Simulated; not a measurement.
**CH5ClO2Ti: one molecule under many settings**

How do the results and run time of CH5ClO2Ti respond when the settings are drawn wide?

Computed with an electronic-structure code, Gaussian basis. Level: the settings change from run to run.

### Step 1. The molecule

An earlier PBE0-D4 in a triple-zeta def2 set relaxation fixed the geometry.

10 atoms, charge 0, spin multiplicity 1.

Atoms are counted from 1 here; the program's logs count them from 0.

Bond lengths: C1–Ti2 2.052 Å, C1–H6 1.093 Å, C1–H7 1.094 Å, C1–H8 1.094 Å, Ti2–O3 1.769 Å, Ti2–O4 1.779 Å, Ti2–Cl5 2.215 Å, O3–H9 0.956 Å, O4–H10 0.957 Å. Angles: Ti2–C1–H6 109.4°, Ti2–C1–H7 108.7°, Ti2–C1–H8 109.6°, H6–C1–H7 109.8°, H6–C1–H8 109.7°, H7–C1–H8 109.6°, C1–Ti2–O3 105.4°, C1–Ti2–O4 105.1°, C1–Ti2–Cl5 106.2°, O3–Ti2–O4 113.2°, O3–Ti2–Cl5 112.9°, O4–Ti2–Cl5 113.1°, Ti2–O3–H9 146.8°, Ti2–O4–H10 138.4°.

Coordinates:

```xyz
10
charge 0, multiplicity 1
C    -1.09324   -0.83456   -0.54351
Ti    0.30949    0.53573    0.05990
O     0.52082    0.25877    1.79410
O     1.76468    0.15918   -0.89096
Cl   -0.53674    2.53077   -0.39739
H    -2.03180   -0.65244   -0.01302
H    -1.24886   -0.72644   -1.62070
H    -0.73648   -1.84458   -0.32358
H     0.46310    0.62511    2.67506
H     2.67224   -0.10264   -0.73709
```

### Step 2. PBEsol/6-31G*

Set apart from the defaults: charge +1, multiplicity 2, density fitting with def2-universal-jkfit, the search for lower states set to full.

in.yaml reads:

```yaml
crystal:
  periodic: [false, false, false]
  atoms:
    - {symbol: C, position_ang: [-1.093242, -0.834559, -0.543512]}
    - {symbol: Ti, position_ang: [0.309487, 0.535732, 0.059901]}
    - {symbol: O, position_ang: [0.520821, 0.258765, 1.794101]}
    - {symbol: O, position_ang: [1.764681, 0.159175, -0.890963]}
    - {symbol: Cl, position_ang: [-0.536744, 2.530767, -0.397394]}
    - {symbol: H, position_ang: [-2.031799, -0.652436, -0.013023]}
    - {symbol: H, position_ang: [-1.248856, -0.726444, -1.620704]}
    - {symbol: H, position_ang: [-0.736483, -1.844579, -0.323578]}
    - {symbol: H, position_ang: [0.463100, 0.625113, 2.675062]}
    - {symbol: H, position_ang: [2.672237, -0.102635, -0.737089]}
basis:
  gaussian: {orbitals: "6-31G*", fitting: {mean_field: def2-universal-jkfit}}
total_charge: 1
magnetization: {spin_polarized: true, initial_magnetization: 1}
hamiltonian: {xc: {name: PBEsol}}
scf: {lower_state_search: full}
output: {forces: true}
```

Run with:

```bash
> dft run in.yaml --threads 4 --pin off --events-out ev --progress --plain --max-ram 10444MiB
```

Standard output:

```text
Functional definition: PBEsol
  name "PBEsol"
  cite "Perdew et al., Phys. Rev. Lett. 100, 136406 (2008) doi:10.1103/PhysRevLett.100.136406"
  cite "Perdew, Burke & Ernzerhof, Phys. Rev. Lett. 77, 3865 (1996) doi:10.1103/PhysRevLett.77.3865"
  parent pbesol
  exchange = pbesol_x
  correlation = pbesol_c
711 factors; integrals over basis functions are off by at most 1.6e-1 eV
mean field evaluation 1: about -40730.5813 eV, gradient 8.9e1 eV
mean field evaluation 2: about -40730.5771 eV, gradient 8.9e1 eV
mean field evaluation 4: about -40719.4876 eV, gradient 8.9e1 eV
mean field evaluation 8: about -40762.0086 eV, gradient 9.4e0 eV
mean field evaluation 16: about -40763.8508 eV, gradient 1.9e-3 eV
mean field evaluation 32: about -40763.6728 eV, gradient 3.2e0 eV
mean field evaluation 64: about -40763.4534 eV, gradient 1.9e0 eV
mean field evaluation 96: about -40646.0510 eV, gradient 1.2e2 eV
mean field evaluation 128: about -40762.8264 eV, gradient 1.3e1 eV
mean field evaluation 160: about -40738.9858 eV, gradient 6.3e1 eV
mean field evaluation 192: about -40763.5540 eV, gradient 5.5e0 eV
mean field evaluation 224: about -40763.8529 eV, gradient 5.2e-1 eV
mean field evaluation 256: about -40763.8502 eV, gradient 2.6e-1 eV
mean field -40763.85075033 eV, -1498.0438843442 hartree, gradient 2.1e-5 eV, S^2 0.752824; 16 other end points of the search recorded, 0 dependent functions left out
the calculation of the forces begins
reference -40763.85083456 eV, -1498.0438874397 hartree; 33, 32 occupied and 77, 78 virtual orbitals, 711 factors
Total energy: -40763.85083456 eV, -1498.0438874397 hartree
Atom 0 at    -1.093242    -0.834559    -0.543512 Å, force    -2.191671    -1.939517    -0.827522 eV/Å
Atom 1 at     0.309487     0.535732     0.059901 Å, force     1.890698     0.744233     0.944254 eV/Å
Atom 2 at     0.520821     0.258765     1.794101 Å, force    -0.122154    -0.206787    -2.603194 eV/Å
Atom 3 at     1.764681     0.159175    -0.890963 Å, force    -2.186257     0.699143     0.423261 eV/Å
Atom 4 at    -0.536744     2.530767    -0.397394 Å, force     0.214229    -0.415695     0.102861 eV/Å
Atom 5 at    -2.031799    -0.652436    -0.013023 Å, force    -0.197606     0.594590     0.617186 eV/Å
Atom 6 at    -1.248856    -0.726444    -1.620704 Å, force     0.439454     0.643630    -0.614054 eV/Å
Atom 7 at    -0.736483    -1.844579    -0.323578 Å, force     0.834265    -0.244023     0.439440 eV/Å
Atom 8 at     0.463100     0.625113     2.675062 Å, force    -0.035347     0.491571     1.313778 eV/Å
Atom 9 at     2.672237    -0.102635    -0.737089 Å, force     1.354390    -0.367144     0.203990 eV/Å
Dipole moment:     0.022516    -0.779931     0.259451 e Å
```

Wall time 19 s (4 threads of Arm Neoverse V2, shared host).

Largest force 3.041 eV/Å, ⟨S²⟩ 0.753.

### Step 3. LC-wPBE/x2c-TZVPPall

Changes to in.yaml since step 2:

```diff
@@ -14,7 +14,3 @@
 basis:
-  gaussian: {orbitals: "6-31G*", fitting: {mean_field: def2-universal-jkfit}}
-total_charge: 1
-magnetization: {spin_polarized: true, initial_magnetization: 1}
-hamiltonian: {xc: {name: PBEsol}}
-scf: {lower_state_search: full}
-output: {forces: true}
+  gaussian: {orbitals: x2c-TZVPPall}
+hamiltonian: {xc: {name: LC-wPBE}}
```

Launched as before.

Standard output:

```text
Functional definition: LC-wPBE
  name "LC-wPBE"
  cite "Vydrov & Scuseria, J. Chem. Phys. 125, 234109 (2006) doi:10.1063/1.2409292"
  cite "Heyd & Scuseria, J. Chem. Phys. 120, 7274 (2004) doi:10.1063/1.1668634"
  cite "Ernzerhof & Perdew, J. Chem. Phys. 109, 3313 (1998) doi:10.1063/1.476928"
  cite "Perdew, Burke & Ernzerhof, Phys. Rev. Lett. 77, 3865 (1996) doi:10.1103/PhysRevLett.77.3865"
  parent pbe
  parameter omega = 0.4/bohr
  exchange = pbe_x_sr(omega) + exact_x_lr(omega)
  correlation = pbe_c
1507 factors; their error is unknown
428 factors; integrals over basis functions are off by at most 2.9e-5 eV
mean field evaluation 1: about -40994.6212 eV, gradient 8.7e1 eV
mean field evaluation 2: about -40937.1371 eV, gradient 2.4e2 eV
mean field evaluation 4: about -41007.8016 eV, gradient 1.0e1 eV
mean field evaluation 8: about -41008.0012 eV, gradient 3.1e-1 eV
mean field evaluation 16: about -41007.9861 eV, gradient 6.0e-4 eV
mean field -41007.98607349 eV, -1507.0156919895 hartree, gradient 3.6e-5 eV, S^2 0.000000; 0 other end points of the search recorded, 0 dependent functions left out
reference -41007.98607350 eV, -1507.0156919898 hartree; 33, 33 occupied and 236, 236 virtual orbitals, 1507 factors
Total energy: -41007.98607350 eV, -1507.0156919898 hartree
Relativity: scalar
```

Run time: 4 s. Hardware: 4 threads of Arm Neoverse V2, shared host; peak memory 0.58 GiB.

### Step 4. PBE-QIDH/def2-TZVP

Options: finite nuclei, the search for lower states set to off.

Changes to in.yaml since step 3:

```diff
@@ -14,3 +14,4 @@
 basis:
-  gaussian: {orbitals: x2c-TZVPPall}
-hamiltonian: {xc: {name: LC-wPBE}}
+  gaussian: {orbitals: def2-TZVP, nuclear_model: gaussian}
+hamiltonian: {xc: {name: PBE-QIDH}}
+scf: {lower_state_search: off}
```

Launched as before.

Standard output:

```text
Functional definition: PBE-QIDH
  name "PBE-QIDH"
  cite "Brémond, Sancho-García, Pérez-Jiménez & Adamo, J. Chem. Phys. 141, 031101 (2014) doi:10.1063/1.4890314"
  cite "Perdew, Burke & Ernzerhof, Phys. Rev. Lett. 77, 3865 (1996) doi:10.1103/PhysRevLett.77.3865"
  parameter a = 3^(-1/3)
  parameter c = 1/3
  exchange = (1 - a)*pbe_x + a*exact_x
  correlation = (1 - c)*pbe_c + c*(mp2_os + mp2_ss)
these checks for a lower state are left out or cut short: stability, starts, cluster_reference, orbital_swaps, neighbouring_geometries, increment
1472 factors; integrals over basis functions are off by at most 1.3e-3 eV
mean field evaluation 1: about -40812.1147 eV, gradient 7.8e1 eV
mean field evaluation 2: about -40812.1998 eV, gradient 7.8e1 eV
mean field evaluation 4: about -40822.3631 eV, gradient 2.0e1 eV
mean field evaluation 8: about -40823.1937 eV, gradient 1.5e0 eV
mean field evaluation 16: about -40823.2028 eV, gradient 4.1e-3 eV
mean field -40823.20281697 eV, -1500.2250325628 hartree, gradient 8.3e-6 eV, S^2 0.000000; 0 other end points of the search recorded, 0 dependent functions left out
13 core orbitals not correlated: weight in the atoms' cores, before any rotation towards them, 1.000 or more for the frozen orbitals, at most 0.000 for the correlated occupied ones
reference -40823.20283151 eV, -1500.2250330972 hartree; 20, 20 occupied and 172, 172 virtual orbitals, 1472 factors
second order -38.39566244 eV of doubles, -0.00000000 eV of singles
Total energy: -40836.00138566 eV, -1500.6953712870 hartree
Checks for a lower state left out: stability, starts, cluster_reference, orbital_swaps, neighbouring_geometries, increment
```

Run time: 2.9 s. Hardware: 4 threads of Arm Neoverse V2, shared host; peak memory 0.48 GiB.

### Step 5. B3LYP/aug-cc-pVDZ

This run has charge +1, multiplicity 2, restricted open-shell orbitals, atoms shaken by 0.15 Å, density fitting with def2-universal-jkfit, D3(BJ) dispersion.

in.yaml reads:

```yaml
crystal:
  periodic: [false, false, false]
  atoms:
    - {symbol: C, position_ang: [-1.082750, -1.112929, -0.604384]}
    - {symbol: Ti, position_ang: [0.558746, 0.198108, 0.356741]}
    - {symbol: O, position_ang: [0.641116, 0.048777, 1.631117]}
    - {symbol: O, position_ang: [1.634010, 0.130081, -1.061115]}
    - {symbol: Cl, position_ang: [-0.672392, 2.488987, -0.571878]}
    - {symbol: H, position_ang: [-1.675719, -0.804496, 0.133301]}
    - {symbol: H, position_ang: [-1.037097, -0.783028, -1.634673]}
    - {symbol: H, position_ang: [-0.654328, -1.724205, -0.398720]}
    - {symbol: H, position_ang: [0.530461, 0.558111, 2.579281]}
    - {symbol: H, position_ang: [2.861951, -0.241382, -0.711458]}
basis:
  gaussian: {orbitals: aug-cc-pVDZ, fitting: {mean_field: def2-universal-jkfit}}
total_charge: 1
magnetization: {spin_polarized: false, initial_magnetization: 1}
hamiltonian: {xc: {name: B3LYP}, dispersion: d3bj}
output: {forces: true}
```

The command is unchanged.

Standard output:

```text
Functional definition: B3LYP
  name "B3LYP"
  cite "Stephens, Devlin, Chabalowski & Frisch, J. Phys. Chem. 98, 11623 (1994) doi:10.1021/j100096a001"
  cite "Becke, Phys. Rev. A 38, 3098 (1988) doi:10.1103/PhysRevA.38.3098"
  cite "Lee, Yang & Parr, Phys. Rev. B 37, 785 (1988) doi:10.1103/PhysRevB.37.785"
  cite "Vosko, Wilk & Nusair, Can. J. Phys. 58, 1200 (1980) doi:10.1139/p80-159"
  parameter a0 = 0.2
  parameter ax = 0.72
  parameter ac = 0.81
  exchange = (1 - a0 - ax)*slater_x + ax*b88_x + a0*exact_x
  correlation = (1 - ac)*vwn_rpa_c + ac*lyp_c
711 factors; integrals over basis functions are off by at most 3.7e-1 eV
mean field evaluation 1: about -40796.6640 eV, gradient 1.3e2 eV
mean field evaluation 2: about -40796.6651 eV, gradient 1.3e2 eV
mean field evaluation 4: about -40813.5670 eV, gradient 9.4e1 eV
mean field evaluation 8: about -40828.1454 eV, gradient 3.2e1 eV
mean field evaluation 16: about -40828.5745 eV, gradient 3.0e1 eV
mean field evaluation 32: about -40833.3722 eV, gradient 2.4e-5 eV
mean field evaluation 64: about -40833.2927 eV, gradient 2.0e0 eV
mean field evaluation 96: about -40821.4009 eV, gradient 2.1e1 eV
mean field -40833.37216842 eV, -1500.5987493359 hartree, gradient 1.6e-5 eV, S^2 0.750000; 8 other end points of the search recorded, 0 dependent functions left out
the calculation of the forces begins
reference -40833.37252478 eV, -1500.5987624317 hartree; 33, 32 occupied and 167, 168 virtual orbitals, 711 factors
Total energy: -40833.80084653 eV, -1500.6145029655 hartree
Atom 0 at    -1.082750    -1.112929    -0.604384 Å, force   -13.372386    21.610022   -10.025833 eV/Å
Atom 1 at     0.558746     0.198108     0.356741 Å, force    -7.716047     8.968743   -48.147473 eV/Å
Atom 2 at     0.641116     0.048777     1.631117 Å, force     4.108887    -3.851262    48.323865 eV/Å
Atom 3 at     1.634010     0.130081    -1.061115 Å, force     7.577782    -2.539901     2.083046 eV/Å
Atom 4 at    -0.672392     2.488987    -0.571878 Å, force     1.072970    -2.374391     1.380844 eV/Å
Atom 5 at    -1.675719    -0.804496     0.133301 Å, force    -3.467451     1.932717     2.597445 eV/Å
Atom 6 at    -1.037097    -0.783028    -1.634673 Å, force    -0.519220     0.356897     0.002985 eV/Å
Atom 7 at    -0.654328    -1.724205    -0.398720 Å, force    16.829634   -24.299222     7.413070 eV/Å
Atom 8 at     0.530461     0.558111     2.579281 Å, force     0.409674    -1.442467    -1.626665 eV/Å
Atom 9 at     2.861951    -0.241382    -0.711458 Å, force    -4.923844     1.638865    -2.001283 eV/Å
Dipole moment:     0.495866    -1.415612     1.390224 e Å
```

It took 23 s on 4 threads of Arm Neoverse V2, shared host; peak memory 0.75 GiB.

Largest force 49.580 eV/Å.

(Continued in part 2 of 2.)
